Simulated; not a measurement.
# Al: what a guessed cell relaxes into, part 2 of 3

Aim: relax a trial structure of Al and see where it ends.

DFT PBE, scalar-relativistic, plane waves, PAW. Earlier steps stand in the parts before.

### 3 Relaxation on the finer mesh

input.yaml reads:

```yaml
crystal:
  lattice:
    - [9.8801893, 0.0, 0.0]
    - [0.0, 2.72149591, 0.0]
    - [0.0, 0.0, 4.95555005]
  atoms:
    - { symbol: Al, position: [0.0, 0.5, 0.83889995] }
    - { symbol: Al, position: [0.5, 0.5, 0.85178561] }
    - { symbol: Al, position: [0.0, 0.0, 0.33889995] }
    - { symbol: Al, position: [0.5, 0.0, 0.35178561] }
    - { symbol: Al, position: [0.74396752, 0.54445182, 0.15465722] }
    - { symbol: Al, position: [0.25603248, 0.45554818, 0.15465722] }
    - { symbol: Al, position: [0.74396752, 0.95554818, 0.65465722] }
    - { symbol: Al, position: [0.25603248, 0.04445182, 0.65465722] }
basis:
  ecutwfc: 420
kpoints:
  mp_grid: { grid: [4, 14, 8] }
hamiltonian:
  xc: pbe
scf:
  occupations: { method: gaussian, width: 0.1 }
output:
  forces: true
  stress: true
  eigenvalues: true
  write_density: true
  write_potential: true
  elf: true
  volumetric_format: npy
relax:
  adjacent_minimum: "off"
  f_tol: 0.01
  max_steps: 80
  cell: { stress_tol: 0.05 }
```

Command:

```console
$ dft run input.yaml --threads 1 --pin off --max-ram 2560MiB --backend cpu --events-out ev --progress --plain --runs-dir out
```

What it wrote:

```text
Warning: RAYON_NUM_THREADS=1 ignored (pool sized by the plan → 1); use --threads N
Engine: dft, x86_64-unknown-linux-gnu
Pseudopotentials: kind: paw
Pseudopotential: Al, paw, valence charge 3, recommended cutoff 420 eV (normal), Al.paw
Functional definition: PBE
  parameter kappa = 0.804
  parameter beta = 0.06672455060314922
  exchange = pbe_x(kappa = kappa, mu = beta*pi^2/3)
  correlation = pbe_c(beta = beta)
Crystal: 8 atoms, lattice volume = 133.249 Å³
Basis set: ecut = 420 eV, 2617 PW (Γ), exchange–correlation on 144×40×72 points (8 copies of the dense FFT grid, shifted against one another)
Bands: 20, of which v1, the nominal top of the filled ones, is band 12 counted from 1 (11 counted from 0)
Symmetry: 4 space group operations
Space group: Pnc2 (ITA 30), of the structure as read, at distance tolerance 5.1e-5 Å
k-points: 120 of 448 (time reversal used)
Non-local potential: Al, projectors of the file, l = 0: 2, l = 1: 2, l = 2: 1
PAW form: soft (Blöchl's): semilocal exchange-correlation on the pseudo side does not see the compensation charge
PAW one-centre angular grid: Al, 110 points (default); XC on 64 Gauss nodes
Initial density: superposition of atomic densities (neutral atoms: chi_scale 0, normalization atom), corrected by the library's trained network
Initial wavefunctions: pseudopotential atomic-orbital guess
Functional: x = pbe(κ = 0.804, μ = 0.2195149727645171), c = pbe(β = 0.06672455060314922)
SCF iter   1: F=—  HF=-4299.527319 eV  |F-HF|=—  |Δ(HF+E_count)|=         —  Δρ=1.41e-3  dr2=2.73e-3  ethr=1.77e-3  ⟨swp⟩=6.9  Hψ=14195  notcnv=0  defer=7
preconditioner: auto → Kerker (q_TF=auto, 2.050 Å⁻¹)  [metal: Δε(μ)=0.001 eV  Ē_g=6.848 eV  σ=0.100 eV  W_gap=0.00  n_scr=16 (ndim 8)  ℏωp=15.8 eV  f_vac=0.000  D(μ)=2.95/eV (n_scr^D=16)]
SCF iter   2: F=—  HF=-4299.527278 eV  |F-HF|=—  |Δ(HF+E_count)|=   4.08e-5  Δρ=8.71e-4  dr2=1.07e-3  ethr=1.14e-5  ⟨swp⟩=1.7  Hψ=3628  notcnv=0  defer=7
SCF iter   3: F=—  HF=-4299.527104 eV  |F-HF|=—  |Δ(HF+E_count)|=   1.74e-4  Δρ=4.87e-5  dr2=1.00e-5  ethr=4.45e-6  ⟨swp⟩=2.0  Hψ=3561  notcnv=0  defer=7
SCF iter   4: F=—  HF=-4299.527132 eV  |F-HF|=—  |Δ(HF+E_count)|=   2.78e-5  Δρ=2.52e-5  dr2=1.76e-6  ethr=4.18e-8  ⟨swp⟩=1.2  Hψ=2292  notcnv=0  defer=7
iter 5 did not close the SCF: its close was put off for the readings that it lacked (scf_convergence_deferred on its scf_iter line)
SCF iter   5: F=-4299.527132 eV  HF=-4299.527132 eV  |F-HF|=3.51e-9  |Δ(HF+E_count)|=   2.33e-9  Δρ=3.46e-6  dr2=1.77e-8  ethr=7.35e-9  ⟨swp⟩=1.4  Hψ=2370  notcnv=0  defer=7
SCF iter   6: F=-4299.527132 eV  HF=-4299.527132 eV  |F-HF|=2.35e-10  |Δ(HF+E_count)|=  2.37e-10  Δρ=7.03e-7  dr2=7.37e-10  ethr=7.36e-11  ⟨swp⟩=7.8  Hψ=13712  notcnv=0
SCF 1 converged in 6 iterations: F = -4299.527132 eV  dr2 = 7.37e-10
relax step   1: F+E_penalty+E_count = -4299.52713169 eV  Δ(F+E_penalty+E_count) = +0.000e0 eV  max|allowed force component| = 3.047e-1 eV/Å  Δτ_max = 0.0000 Å  P = +1.187 GPa  Ω = 133.249 Å³  (6 SCF iters, dr2 threshold 1.00e-7 eV, accepted)
Crystal: 8 atoms, lattice volume = 131.444 Å³
Basis set: ecut = 420 eV, 2591 PW (Γ), exchange–correlation on 144×40×72 points (8 copies of the dense FFT grid, shifted against one another)
Initial density: handed on by an earlier stage of this run
Initial wavefunctions: those handed on with the density
iter 1 solved again at ethr=1.50e-3 eV; its pass at ethr=3.10e-3 eV (dr2=3.60e-1 eV) is discarded
SCF iter   1: F=—  HF=-4299.787276 eV  |F-HF|=—  |Δ(HF+E_count)|=         —  Δρ=6.42e-3  dr2=3.69e-1  ethr=1.50e-3  ⟨swp⟩=1.1  Hψ=20109  notcnv=0
preconditioner: auto → Kerker (q_TF=auto, 2.055 Å⁻¹)  [metal: Δε(μ)=0.012 eV  Ē_g=6.917 eV  σ=0.100 eV  W_gap=0.07  n_scr=16 (ndim 8)  ℏωp=15.9 eV  f_vac=0.000  D(μ)=2.51/eV (n_scr^D=14)]
SCF iter   2: F=—  HF=-4299.756964 eV  |F-HF|=—  |Δ(HF+E_count)|=   3.03e-2  Δρ=3.74e-3  dr2=9.49e-2  ethr=1.50e-3  ⟨swp⟩=1.0  Hψ=2400  notcnv=0
SCF iter   3: F=—  HF=-4299.745329 eV  |F-HF|=—  |Δ(HF+E_count)|=   1.16e-2  Δρ=5.29e-4  dr2=4.20e-4  ethr=3.96e-4  ⟨swp⟩=1.2  Hψ=2469  notcnv=0
SCF iter   4: F=—  HF=-4299.745404 eV  |F-HF|=—  |Δ(HF+E_count)|=   7.55e-5  Δρ=5.94e-5  dr2=1.47e-5  ethr=1.75e-6  ⟨swp⟩=2.4  Hψ=3831  notcnv=0
SCF iter   5: F=-4299.745403 eV  HF=-4299.745403 eV  |F-HF|=1.29e-8  |Δ(HF+E_count)|=   1.16e-6  Δρ=8.53e-6  dr2=8.65e-8  ethr=3.33e-9  ⟨swp⟩=11.1  Hψ=17167  notcnv=0
the search or the solves at the SCF's close seem to have found levels that the self-consistency loop had missed (the run counts 1). By its estimate they hold under 1e-12 electrons; where the run keeps them, the occupations were computed again with them
SCF 2 converged in 5 iterations: F = -4299.745403 eV  dr2 = 8.65e-8
  Residual-converged pass: ⟨swp⟩=1.0  Hψ=2882  notcnv=0  max |occ|·‖R‖ = 7.1e-9 eV (tolerance 1.0e-8 eV)  dr2=8.65e-8  dr2_onsite=2.70e-9  max |Δocc| = 2.3e-10
relax step   2: F+E_penalty+E_count = -4299.74540330 eV  Δ(F+E_penalty+E_count) = -2.183e-1 eV  max|allowed force component| = 1.628e-1 eV/Å  Δτ_max = 0.1435 Å  P = +1.060 GPa  Ω = 131.444 Å³  energy of the carried Pulay correction = +6.913e-4 eV  (5 SCF iters, dr2 threshold 8.00e-7 eV, accepted)
Crystal: 8 atoms, lattice volume = 132.743 Å³
Basis set: ecut = 420 eV, 2615 PW (Γ), exchange–correlation on 144×40×72 points (8 copies of the dense FFT grid, shifted against one another)
iter 1 solved again at ethr=1.98e-4 eV; its pass at ethr=3.10e-3 eV (dr2=4.76e-2 eV) is discarded
SCF iter   1: F=—  HF=-4299.778041 eV  |F-HF|=—  |Δ(HF+E_count)|=         —  Δρ=2.30e-3  dr2=4.88e-2  ethr=1.98e-4  ⟨swp⟩=1.1  Hψ=17452  notcnv=0
preconditioner: auto → Kerker (q_TF=auto, 2.052 Å⁻¹)  [metal: Δε(μ)=0.003 eV  Ē_g=6.869 eV  σ=0.100 eV  W_gap=0.01  n_scr=16 (ndim 8)  ℏωp=15.8 eV  f_vac=0.000  D(μ)=3.37/eV (n_scr^D=16)]
SCF iter   2: F=—  HF=-4299.774025 eV  |F-HF|=—  |Δ(HF+E_count)|=   4.02e-3  Δρ=1.34e-3  dr2=1.26e-2  ethr=1.98e-4  ⟨swp⟩=1.0  Hψ=2408  notcnv=0
SCF iter   3: F=—  HF=-4299.772519 eV  |F-HF|=—  |Δ(HF+E_count)|=   1.51e-3  Δρ=1.96e-4  dr2=5.63e-5  ethr=5.26e-5  ⟨swp⟩=1.2  Hψ=2464  notcnv=0
SCF iter   4: F=—  HF=-4299.772702 eV  |F-HF|=—  |Δ(HF+E_count)|=   1.82e-4  Δρ=2.15e-5  dr2=2.06e-6  ethr=2.35e-7  ⟨swp⟩=2.5  Hψ=3781  notcnv=0
SCF iter   5: F=-4299.772702 eV  HF=-4299.772702 eV  |F-HF|=1.10e-9  |Δ(HF+E_count)|=   1.50e-7  Δρ=2.82e-6  dr2=9.17e-9  ethr=3.33e-9  ⟨swp⟩=9.9  Hψ=15842  notcnv=0
SCF 3 converged in 5 iterations: F = -4299.772702 eV  dr2 = 9.17e-9
relax step   3: F+E_penalty+E_count = -4299.77270151 eV  Δ(F+E_penalty+E_count) = -2.730e-2 eV  max|allowed force component| = 4.459e-3 eV/Å  Δτ_max = 0.0462 Å  P = +0.113 GPa  Ω = 132.743 Å³  energy of the carried Pulay correction = +1.928e-4 eV  (5 SCF iters, dr2 threshold 8.00e-7 eV, accepted)
Crystal: 8 atoms, lattice volume = 133.080 Å³
Basis set: ecut = 420 eV, 2631 PW (Γ), exchange–correlation on 144×40×72 points (8 copies of the dense FFT grid, shifted against one another)
iter 1 solved again at ethr=6.64e-7 eV; its pass at ethr=3.10e-3 eV (dr2=1.59e-4 eV) is discarded
SCF iter   1: F=—  HF=-4299.773097 eV  |F-HF|=—  |Δ(HF+E_count)|=         —  Δρ=3.15e-4  dr2=1.73e-4  ethr=6.64e-7  ⟨swp⟩=2.7  Hψ=15730  notcnv=0
preconditioner: auto → Kerker (q_TF=auto, 2.051 Å⁻¹)  [metal: Δε(μ)=0.009 eV  Ē_g=6.856 eV  σ=0.100 eV  W_gap=0.05  n_scr=16 (ndim 8)  ℏωp=15.8 eV  f_vac=0.000  D(μ)=3.09/eV (n_scr^D=16)]
SCF iter   2: F=—  HF=-4299.773064 eV  |F-HF|=—  |Δ(HF+E_count)|=   3.22e-5  Δρ=1.95e-4  dr2=6.41e-5  ethr=6.64e-7  ⟨swp⟩=1.0  Hψ=2400  notcnv=0
SCF iter   3: F=—  HF=-4299.773243 eV  |F-HF|=—  |Δ(HF+E_count)|=   1.79e-4  Δρ=9.31e-6  dr2=1.20e-7  ethr=7.18e-10  ⟨swp⟩=8.4  Hψ=16069  notcnv=0
SCF iter   4: F=-4299.773243 eV  HF=-4299.773243 eV  |F-HF|=1.66e-9  |Δ(HF+E_count)|=   3.49e-8  Δρ=1.34e-6  dr2=3.19e-9  ethr=5.00e-10  ⟨swp⟩=4.9  Hψ=11752  notcnv=0
SCF 4 converged in 4 iterations: F = -4299.773243 eV  dr2 = 3.19e-9
relax step   4: F+E_penalty+E_count = -4299.77324310 eV  Δ(F+E_penalty+E_count) = -5.416e-4 eV  max|allowed force component| = 1.534e-3 eV/Å  Δτ_max = 0.0052 Å  P = -0.067 GPa  Ω = 133.080 Å³  energy of the carried Pulay correction = +6.438e-5 eV  (4 SCF iters, dr2 threshold 1.72e-7 eV, accepted)
Crystal: 8 atoms, lattice volume = 132.990 Å³
iter 1 solved again at ethr=5.65e-8 eV; its pass at ethr=3.10e-3 eV (dr2=1.36e-5 eV) is discarded
SCF iter   1: F=—  HF=-4299.773162 eV  |F-HF|=—  |Δ(HF+E_count)|=         —  Δρ=9.56e-5  dr2=1.48e-5  ethr=5.65e-8  ⟨swp⟩=2.6  Hψ=15378  notcnv=0
preconditioner: auto → Kerker (q_TF=auto, 2.051 Å⁻¹)  [metal: Δε(μ)=0.023 eV  Ē_g=6.860 eV  σ=0.100 eV  W_gap=0.13  n_scr=16 (ndim 8)  ℏωp=15.8 eV  f_vac=0.000  D(μ)=2.97/eV (n_scr^D=16)]
SCF iter   2: F=—  HF=-4299.773358 eV  |F-HF|=—  |Δ(HF+E_count)|=   1.96e-4  Δρ=5.92e-5  dr2=5.67e-6  ethr=5.65e-8  ⟨swp⟩=1.0  Hψ=2400  notcnv=0
SCF iter   3: F=-4299.773356 eV  HF=-4299.773356 eV  |F-HF|=5.85e-10  |Δ(HF+E_count)|=   1.84e-6  Δρ=2.38e-6  dr2=4.62e-9  ethr=2.19e-10  ⟨swp⟩=6.3  Hψ=13272  notcnv=0
SCF 5 converged in 3 iterations: F = -4299.773356 eV  dr2 = 4.62e-9
relax step   5: F+E_penalty+E_count = -4299.77335625 eV  Δ(F+E_penalty+E_count) = -1.131e-4 eV  max|allowed force component| = 3.782e-4 eV/Å  Δτ_max = 0.0013 Å  P = -0.013 GPa  Ω = 132.990 Å³  energy of the carried Pulay correction = +9.873e-5 eV  (3 SCF iters, dr2 threshold 5.25e-8 eV, accepted)
Basis set: ecut = 420 eV, 2631 PW (Γ), exchange–correlation on 128×40×72 points (8 copies of the dense FFT grid, shifted against one another)
Initial wavefunctions: pseudopotential atomic-orbital guess (no wavefunctions were taken with the density)
iter 1 solved again at ethr=1.60e-8 eV; its pass at ethr=3.10e-3 eV (dr2=3.85e-6 eV) is discarded
SCF iter   1: F=—  HF=-4299.774577 eV  |F-HF|=—  |Δ(HF+E_count)|=         —  Δρ=5.73e-5  dr2=3.97e-7  ethr=1.60e-8  ⟨swp⟩=3.1  Hψ=19898  notcnv=0
SCF iter   2: F=—  HF=-4299.774954 eV  |F-HF|=—  |Δ(HF+E_count)|=   3.78e-4  Δρ=3.02e-5  dr2=1.12e-7  ethr=1.66e-9  ⟨swp⟩=2.0  Hψ=3870  notcnv=0
SCF iter   3: F=—  HF=-4299.774955 eV  |F-HF|=—  |Δ(HF+E_count)|=   1.21e-6  Δρ=2.19e-6  dr2=2.26e-9  ethr=4.66e-10  ⟨swp⟩=2.0  Hψ=3839  notcnv=0
SCF iter   4: F=—  HF=-4299.774955 eV  |F-HF|=—  |Δ(HF+E_count)|=   4.45e-9  Δρ=8.02e-7  dr2=6.95e-10  ethr=9.42e-12  ⟨swp⟩=2.0  Hψ=3864  notcnv=0
SCF iter   5: F=-4299.774955 eV  HF=-4299.774955 eV  |F-HF|=9.09e-13  |Δ(HF+E_count)|=  6.09e-11  Δρ=3.36e-8  dr2=1.39e-12  ethr=1.00e-12  ⟨swp⟩=3.7  Hψ=10151  notcnv=0
SCF 6 converged in 5 iterations: F = -4299.774955 eV  dr2 = 1.39e-12
relax step   6: F+E_penalty+E_count = -4299.77495534 eV  Δ(F+E_penalty+E_count) = -1.599e-3 eV  max|allowed force component| = 3.043e-4 eV/Å  Δτ_max = 0.0000 Å  P = +0.008 GPa  Ω = 132.990 Å³  stress off target by 5.80e-2 GPa  SCF on the basis re-selected at this cell (its energy is not comparable with the rows above)  (5 SCF iters)
basis re-selected at this cell: Δ(F+E_penalty+E_count) = -1.599e-3 eV, ΔP = +0.021 GPa vs the last step (what re-selecting the basis moved, of the pressure what is left beyond the Pulay correction that the steps carried, after the strain that the cell walked since its last selection, with what the two solves' SCF thresholds leave and, on support functions, any second-order correction that the steps lacked; it is no measure of the basis error at this ecutwfc). The dense FFT grid was sized anew with the basis: this SCF ran on 64×20×36 points, the steps before it on 72×20×36, so part of this shift can come from that change (see relax.cell in the input reference). This SCF's stress stands 5.80e-2 GPa from its target on what of the cell is left free (relax.cell.stress_tol is 5.00e-2 GPa) and its largest allowed force component is 3.04e-4 eV/Å (relax.f_tol is 1.00e-2 eV/Å): not within both, so this SCF does not close the relaxation
Crystal: 8 atoms, lattice volume = 132.992 Å³
iter 1 solved again at ethr=2.90e-8 eV; its pass at ethr=3.10e-3 eV (dr2=6.97e-6 eV) is discarded
SCF iter   1: F=—  HF=-4299.774599 eV  |F-HF|=—  |Δ(HF+E_count)|=         —  Δρ=6.75e-5  dr2=7.54e-6  ethr=2.90e-8  ⟨swp⟩=2.5  Hψ=15195  notcnv=0
preconditioner: auto → Kerker (q_TF=auto, 2.051 Å⁻¹)  [metal: Δε(μ)=0.008 eV  Ē_g=6.860 eV  σ=0.100 eV  W_gap=0.05  n_scr=16 (ndim 8)  ℏωp=15.8 eV  f_vac=0.000  D(μ)=3.05/eV (n_scr^D=16)]
SCF iter   2: F=—  HF=-4299.774974 eV  |F-HF|=—  |Δ(HF+E_count)|=   3.76e-4  Δρ=3.95e-5  dr2=2.59e-6  ethr=2.90e-8  ⟨swp⟩=2.0  Hψ=3843  notcnv=0
SCF iter   3: F=—  HF=-4299.774973 eV  |F-HF|=—  |Δ(HF+E_count)|=   7.90e-7  Δρ=3.59e-6  dr2=1.92e-8  ethr=1.08e-8  ⟨swp⟩=1.4  Hψ=2988  notcnv=0
SCF iter   4: F=-4299.774973 eV  HF=-4299.774973 eV  |F-HF|=1.24e-10  |Δ(HF+E_count)|=   4.05e-9  Δρ=7.23e-7  dr2=4.53e-10  ethr=3.50e-11  ⟨swp⟩=6.5  Hψ=10348  notcnv=0
SCF 7 converged in 4 iterations: F = -4299.774973 eV  dr2 = 4.53e-10
relax step   7: F+E_penalty+E_count = -4299.77497349 eV  Δ(F+E_penalty+E_count) = -1.815e-5 eV  max|allowed force component| = 1.453e-4 eV/Å  Δτ_max = 0.0003 Å  P = +0.004 GPa  Ω = 132.992 Å³  energy of the carried Pulay correction = -3.850e-6 eV  (4 SCF iters, dr2 threshold 8.40e-9 eV, accepted)
iter 1 solved again at ethr=1.51e-8 eV; its pass at ethr=3.10e-3 eV (dr2=3.62e-6 eV) is discarded
SCF iter   1: F=—  HF=-4299.774601 eV  |F-HF|=—  |Δ(HF+E_count)|=         —  Δρ=4.78e-6  dr2=2.49e-8  ethr=1.51e-8  ⟨swp⟩=3.1  Hψ=19853  notcnv=0
preconditioner: auto → Kerker (q_TF=auto, 2.051 Å⁻¹)  [metal: Δε(μ)=0.009 eV  Ē_g=6.860 eV  σ=0.100 eV  W_gap=0.05  n_scr=16 (ndim 8)  ℏωp=15.8 eV  f_vac=0.000  D(μ)=3.05/eV (n_scr^D=16)]
SCF iter   2: F=—  HF=-4299.774977 eV  |F-HF|=—  |Δ(HF+E_count)|=   3.77e-4  Δρ=1.35e-6  dr2=1.70e-9  ethr=1.04e-10  ⟨swp⟩=3.0  Hψ=5227  notcnv=0
SCF iter   3: F=—  HF=-4299.774977 eV  |F-HF|=—  |Δ(HF+E_count)|=  2.76e-10  Δρ=9.14e-7  dr2=8.09e-10  ethr=7.07e-12  ⟨swp⟩=1.0  Hψ=2400  notcnv=0
SCF iter   4: F=-4299.774977 eV  HF=-4299.774977 eV  |F-HF|=4.55e-12  |Δ(HF+E_count)|=  1.73e-10  Δρ=1.08e-7  dr2=1.62e-11  ethr=1.00e-12  ⟨swp⟩=4.4  Hψ=10573  notcnv=0
SCF 8 converged in 4 iterations: F = -4299.774977 eV  dr2 = 1.62e-11
relax step   8: F+E_penalty+E_count = -4299.77497746 eV  Δ(F+E_penalty+E_count) = -3.977e-6 eV  max|allowed force component| = 1.464e-4 eV/Å  Δτ_max = 0.0000 Å  P = +0.004 GPa  Ω = 132.992 Å³  stress off target by 5.94e-3 GPa  SCF on the basis re-selected at this cell (its energy is not comparable with the rows above)  (4 SCF iters)
basis re-selected at this cell: Δ(F+E_penalty+E_count) = -3.977e-6 eV, ΔP = -0.000 GPa vs the last step (what re-selecting the basis moved, of the pressure what is left beyond the Pulay correction that the steps carried, after the strain that the cell walked since its last selection, with what the two solves' SCF thresholds leave and, on support functions, any second-order correction that the steps lacked; it is no measure of the basis error at this ecutwfc). This SCF's stress stands 5.94e-3 GPa from its target on what of the cell is left free (relax.cell.stress_tol is 5.00e-2 GPa) and its largest allowed force component is 1.46e-4 eV/Å (relax.f_tol is 1.00e-2 eV/Å): within both
SCF converged after 4 iterations
Free energy (F): -4299.774977 eV
Harris-Foulkes:  -4299.774977 eV  (|F-HF|=4.55e-12)
Internal energy: -4299.759740 eV  (E = F + TS)
E sigma→0 (E₀):  -4299.767359 eV
Entropy (-TS):   -0.015237 eV (-1.905 meV/atom)
Fermi energy:    7.870542 eV
--- Per-component energies (eV) ---
  E_band       = 83.348128
  E_kinetic    = 181.005496
  E_local      = 78.156769  (includes V_loc(G=0)·N_el)
  E_nonlocal   = 82.936062
  E_hartree    = 0.770138
  E_xc         = -317.473988
  E_vxc        = -231.110126  (∫ρ·V_xc dr)
  E_paw        = -3738.554777  (= ΣΔE_a)
  E_vpaw       = -29.180331  (= ΣTr[D̂ρ^β])
  E_aug_tail   = -0.000018  (compensation charges beyond the density's cutoff)
  E_ewald      = -586.599422
  E_smearing   = -0.015237  (= −TS)
  E_closure    = -0.000000  (closes the sum)
  Σ components = -4299.774977   (vs F -4299.774977, Δ=0.00e0)
--- Forces (eV/Å), atoms counted from 1 ---
  atom   1  Al    -0.00000000     0.00000000    -0.00000633
  atom   2  Al     0.00000000     0.00000000    -0.00014643
  atom   3  Al    -0.00000000     0.00000000    -0.00000633
  atom   4  Al     0.00000000     0.00000000    -0.00014643
  atom   5  Al     0.00003174    -0.00000808     0.00007638
  atom   6  Al    -0.00003174     0.00000808     0.00007638
  atom   7  Al     0.00003174     0.00000808     0.00007638
  atom   8  Al    -0.00003174    -0.00000808     0.00007638
  max |Σ_I F_I| component: 2.05e-9 eV/Å
--- Stress (GPa, compression-positive) ---
        0.002002       0.000000       0.000000
        0.000000       0.005937       0.000000
        0.000000       0.000000       0.004990
  P = ⅓ Tr σ = 0.0043 GPa (0.043 kbar)
--- Band table (eV; the first three rows and the last of 120) ---
  k-point 0: bands = ["-3.2126", "-1.5772", "-1.5772", "2.6218", "2.8058", "3.2076", "3.2428", "3.9753", "3.9753", "4.6591", "4.6591", "8.4328", "8.7771", "9.3234", "9.4197", "10.9118", "10.9118", "13.7643", "15.1626", "15.1626"]
  k-point 1: bands = ["-3.1180", "-1.4836", "-1.4836", "1.3481", "2.9177", "2.9177", "3.2956", "3.3356", "4.2265", "5.8826", "5.8826", "7.4831", "7.7900", "10.4481", "10.5695", "10.9919", "10.9919", "13.8443", "14.8176", "14.8176"]
  k-point 2: bands = ["-2.8344", "-1.2031", "-1.2031", "0.1542", "1.7492", "1.7492", "3.5595", "3.6128", "5.6861", "6.3666", "6.9039", "7.5454", "7.5454", "11.2253", "11.2253", "12.0882", "12.1113", "13.9325", "13.9325", "14.0842"]
  k-point 119: bands = ["3.0664", "3.0664", "3.0664", "3.0664", "3.2150", "3.2150", "3.2150", "3.2150", "6.2843", "6.2843", "6.2844", "6.2844", "6.3991", "6.3991", "6.3992", "6.3992", "12.2967", "12.2967", "12.2967", "12.2967"]
--- Relaxed structure (6 steps of the walk, 6 accepted, 2 SCFs on fresh bases) ---
  F+E_penalty+E_count = -4299.77497746 eV   max|allowed force component| = 1.464e-4 eV/Å   (the final SCF, on the basis selected at the relaxed cell)
  cell:  # Å, volume = 132.9923 Å³
    - [9.484304108972925, 0.0, 0.0]
    - [0.0, 2.8380765450052228, 0.0]
    - [0.0, 0.0, 4.940796080307358]
  atoms:
    - { symbol: Al, position: [0.0, 0.5, 0.8331635661015302] }
    - { symbol: Al, position: [0.5000000000000001, 0.5, 0.8332125937307322] }
    - { symbol: Al, position: [0.0, 6.374154264214225e-19, 0.3331635661015304] }
    - { symbol: Al, position: [0.5000000000000001, 6.374154264214225e-19, 0.33321259373073225] }
    - { symbol: Al, position: [0.749999269861271, 0.500001042157869, 0.16681192008386878] }
    - { symbol: Al, position: [0.25000073013872903, 0.49999895784213116, 0.16681192008386878] }
    - { symbol: Al, position: [0.749999269861271, 0.9999989578421312, 0.666811920083869] }
    - { symbol: Al, position: [0.25000073013872903, 1.0421578689302717e-6, 0.666811920083869] }
```

It took 7.6 min on 1 thread of Intel Xeon at 2.50GHz (Skylake/Cascade Lake), shared host; peak memory 0.58 GiB.

Step by step:

```csv
step,E - E(step 1) (eV/cell),largest force component (eV/Å),pressure (GPa),volume (Å³)
1,0.0000,0.3047,1.19,133.25
2,-0.2183,0.1628,1.06,131.44
3,-0.2456,0.0045,0.11,132.74
4,-0.2461,0.0015,-0.07,133.08
5,-0.2462,0.0004,-0.01,132.99
6,-0.2478,0.0003,0.01,132.99
7,-0.2478,0.0001,0.00,132.99
8,-0.2478,0.0001,0.00,132.99
```

Step 1 is the start. Steps 6, 8 each repeat the geometry before them on a plane-wave basis chosen anew, so the energy can jump there without any move.

|  | before | after | change |
| --- | --- | --- | --- |
| a (Å) | 9.880 | 9.484 | -4.0 % |
| b (Å) | 2.721 | 2.838 | +4.3 % |
| c (Å) | 4.956 | 4.941 | -0.3 % |
| volume (Å³/atom) | 16.66 | 16.62 | -0.2 % |
| shortest distance (Å) | 2.719 | 2.838 | +4.4 % |
| space group (0.01 Å) | Pnc2 | Cmcm | changed |

Density in a lattice plane of the grid's cell (edges 9.48 and 4.94 Å, at 0.000 of the third edge), which holds Al.

Ten even steps from '0' (0.07 e/Å³) to '9' (0.21 e/Å³):
```
875468986457875468986457
997797579779997797579779
988981018988988981018988
998992029989998992029989
999999999999999999999999
029989998992029989998992
018988988981018988988981
579779997797579779997797
986457875468986457875468
764346764346764346764346
```
Columns run along the first of these edges and rows up along the second, over one cell in 24 and 10 even steps from the bottom left corner. Atoms in the plane (fractional): Al at (0.00, 0.33), Al at (0.50, 0.33), Al at (0.75, 0.67), Al at (0.25, 0.67).

ELF in the same plane.

Values, 6 rows by 12 columns:
```
0.62 0.47 0.52 0.44 0.52 0.47 0.62 0.47 0.52 0.44 0.52 0.47
0.56 0.52 0.44 0.34 0.44 0.52 0.56 0.52 0.44 0.34 0.44 0.52
0.47 0.60 0.60 0.47 0.60 0.60 0.47 0.60 0.60 0.47 0.60 0.60
0.34 0.44 0.52 0.56 0.52 0.44 0.34 0.44 0.52 0.56 0.52 0.44
0.44 0.52 0.47 0.62 0.47 0.52 0.44 0.52 0.47 0.62 0.47 0.52
0.52 0.32 0.32 0.52 0.32 0.32 0.52 0.32 0.32 0.52 0.32 0.32
```
Columns run along the first of these edges and rows up along the second, over one cell in 12 and 6 even steps from the bottom left corner. Atoms in the plane (fractional): Al at (0.00, 0.33), Al at (0.50, 0.33), Al at (0.75, 0.67), Al at (0.25, 0.67).

Both are smooth fields of the valence electrons: close to the nuclei they are not physical.

Maxima of ELF outside the ion cores: 0.65 on the Al–Al line, 1.0 Å from Al; 0.63 beside Al, off the lines to its neighbours, 1.1 Å from Al; 0.61 in the shell around Al, 1.1 Å from Al.

(Part 2 of 3 ends here.)
